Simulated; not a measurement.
# C₂H₅BS: a short trajectory

What does C₂H₅BS do in its first 15 fs with a Nosé-Hoover thermostat, with the temperature set to 700 K?

Computed with an electronic-structure code, Gaussian basis. Level: r2SCAN/6-31G*.

## Step 1: The geometry

The geometry comes from an earlier relaxation with PBE0-D4/def2-TZVP; it is a stationary point, not always the lowest conformer.

SMILES `CBC=S`, 9 atoms, charge 0, spin multiplicity 1.

Atoms are counted from 1 here; the program's logs count them from 0.

Bond lengths: C1–B2 1.567 Å, C1–H5 1.091 Å, C1–H6 1.099 Å, C1–H7 1.093 Å, B2–C3 1.533 Å, B2–H8 1.200 Å, C3–S4 1.621 Å, C3–H9 1.088 Å. Angles: B2–C1–H5 114.4°, B2–C1–H6 107.2°, B2–C1–H7 111.9°, H5–C1–H6 107.7°, H5–C1–H7 109.1°, H6–C1–H7 106.0°, C1–B2–C3 122.9°, C1–B2–H8 120.7°, C3–B2–H8 116.4°, B2–C3–S4 97.1°, B2–C3–H9 138.4°, S4–C3–H9 124.4°.

## Step 2: Dynamics

The input, in.yaml:

```yaml
crystal:
  periodic: [false, false, false]
  atoms:
    - {symbol: C, position_ang: [-1.069561, 0.403765, -0.395018]}
    - {symbol: B, position_ang: [0.001122, -0.492380, 0.316433]}
    - {symbol: C, position_ang: [1.457678, -0.055311, 0.506563]}
    - {symbol: S, position_ang: [2.050436, -0.738991, -0.837807]}
    - {symbol: H, position_ang: [-0.656433, 1.254900, -0.938771]}
    - {symbol: H, position_ang: [-1.735837, 0.797119, 0.385405]}
    - {symbol: H, position_ang: [-1.704555, -0.177337, -1.067851]}
    - {symbol: H, position_ang: [-0.305325, -1.550302, 0.793143]}
    - {symbol: H, position_ang: [2.050976, 0.512236, 1.220902]}
basis:
  gaussian: {orbitals: "6-31G*"}
hamiltonian: {xc: {name: r2SCAN}}
md: {timestep: 0.5 fs, n_steps: 30, ensemble: nvt_nose_hoover, temperature: 700, initial_velocities: maxwell_boltzmann, seed: 439}
```

Command:

```console
> dft run in.yaml --threads 2 --pin off --events-out ev --progress --plain --max-ram 4352MiB
```

What it wrote, cut to the lines that bear on the results:

```text
Functional definition: r2SCAN
  name "r2SCAN"
  cite "Furness, Kaplan, Ning, Perdew & Sun, J. Phys. Chem. Lett. 11, 8208 (2020) doi:10.1021/acs.jpclett.0c02405"
  cite "Furness, Kaplan, Ning, Perdew & Sun, J. Phys. Chem. Lett. 11, 9248 (2020) doi:10.1021/acs.jpclett.0c03077"
  parent r2scan
[...]
905 factors; their error is unknown
[...]
mean field -13663.09571047 eV, -502.1095061810 hartree, gradient 1.2e-5 eV, S^2 0.000000; 0 other end points of the search recorded, 0 dependent functions left out
[...]
reference -13663.09571787 eV, -502.1095064529 hartree; 19, 19 occupied and 55, 55 virtual orbitals, 905 factors
md step     0: t =     0.00 fs  T =   700.0 K  F+E_penalty+E_count = -13663.09571047 eV  E_kin = 0.633374 eV  conserved = -13662.46233648 eV  (30 SCF iters)
[...]
md step     7: t =     3.50 fs  T =   346.3 K  F+E_penalty+E_count = -13662.77226967 eV  E_kin = 0.313310 eV  conserved = -13662.45903538 eV  (32 SCF iters)
[...]
md step    14: t =     7.00 fs  T =   223.7 K  F+E_penalty+E_count = -13662.66154309 eV  E_kin = 0.202421 eV  conserved = -13662.45957327 eV  (32 SCF iters)
[...]
md step    21: t =    10.50 fs  T =   335.7 K  F+E_penalty+E_count = -13662.76369113 eV  E_kin = 0.303754 eV  conserved = -13662.46093201 eV  (32 SCF iters)
[...]
md step    28: t =    14.00 fs  T =   322.9 K  F+E_penalty+E_count = -13662.74846712 eV  E_kin = 0.292129 eV  conserved = -13662.45870139 eV  (32 SCF iters)
[...]
md step    29: t =    14.50 fs  T =   354.4 K  F+E_penalty+E_count = -13662.77746429 eV  E_kin = 0.320675 eV  conserved = -13662.45937453 eV  (32 SCF iters)
[...]
md step    30: t =    15.00 fs  T =   395.5 K  F+E_penalty+E_count = -13662.81526938 eV  E_kin = 0.357874 eV  conserved = -13662.46023365 eV  (31 SCF iters)
Total energy: -13662.81527676 eV, -502.0992004322 hartree
Atom 0 at    -1.063739     0.381977    -0.423592 Å, force     1.288154    -0.123356    -0.498381 eV/Å
Atom 1 at     0.045901    -0.454911     0.322967 Å, force    -1.608560    -1.087553    -0.264400 eV/Å
Atom 2 at     1.448228    -0.022903     0.537148 Å, force     2.556847    -0.641417     1.165086 eV/Å
Atom 3 at     2.031081    -0.742881    -0.847591 Å, force    -0.074718     0.610020     0.404678 eV/Å
Atom 4 at    -0.654033     1.264999    -0.934795 Å, force    -0.207819    -0.010724     0.183917 eV/Å
Atom 5 at    -1.720235     0.655229     0.361262 Å, force    -0.953800     0.850391     1.121944 eV/Å
Atom 6 at    -1.701014    -0.152029    -1.106633 Å, force    -0.131314    -0.606899    -0.519139 eV/Å
Atom 7 at    -0.227914    -1.552013     0.861799 Å, force     0.053645     0.868449    -0.267472 eV/Å
Atom 8 at     2.130645     0.215795     1.428351 Å, force    -0.922435     0.141089    -1.326231 eV/Å
Dipole moment:    -0.041155     0.190919     0.250850 e Å
```

Run time: 57 s. Hardware: 2 threads of Arm Neoverse V2, shared host.

## Step 3: The trajectory

Every 2 steps, with energies from the start:

```csv
time (fs),T (K),potential (meV),conserved (meV),C1–H6 (Å)
0.0,700,0.0,0.00,1.099
1.0,617,76.5,1.11,1.064
2.0,451,229.3,3.57,1.043
3.0,353,318.2,4.01,1.044
4.0,356,314.3,2.46,1.069
5.0,367,303.4,1.55,1.106
6.0,319,346.8,1.79,1.143
7.0,224,434.2,2.76,1.171
8.0,147,504.6,4.00,1.182
9.0,167,486.7,3.96,1.174
10.0,278,385.0,2.25,1.150
11.0,375,295.8,0.92,1.114
12.0,378,294.5,1.50,1.076
13.0,324,345.3,3.28,1.048
14.0,323,347.2,3.64,1.042
15.0,396,280.4,2.10,1.059
```

Positions (Å) and forces (eV/Å) at 15.0 fs:

```xyz
9

C    -1.064    0.382   -0.424    1.288   -0.123   -0.498
B     0.046   -0.455    0.323   -1.609   -1.088   -0.264
C     1.448   -0.023    0.537    2.557   -0.641    1.165
S     2.031   -0.743   -0.848   -0.075    0.610    0.405
H    -0.654    1.265   -0.935   -0.208   -0.011    0.184
H    -1.720    0.655    0.361   -0.954    0.850    1.122
H    -1.701   -0.152   -1.107   -0.131   -0.607   -0.519
H    -0.228   -1.552    0.862    0.054    0.868   -0.267
H     2.131    0.216    1.428   -0.922    0.141   -1.326
```

## Step 4: What came out

| quantity | value |
| --- | --- |
| length | 30 steps of 0.5 fs |
| temperature, first and last frame | 700, 396 K |
| temperature, second half | mean 292 K, from 143 to 396 K |
| swing of the potential | 509 meV |
| largest change of the conserved energy | 4.23 meV |
| range of C1–H6 | 1.040 to 1.182 Å |

**Reading.** From 700 K at the start the temperature swings between 143 and 700 K: with 9 atoms there is no steady value. The conserved energy moves by 4.23 meV, 0.8 % of the potential's swing, so the step is short enough for this stretch. C1–H6 swings most, by 0.14 Å; no bond breaks. A run of 15 fs gives no averages.
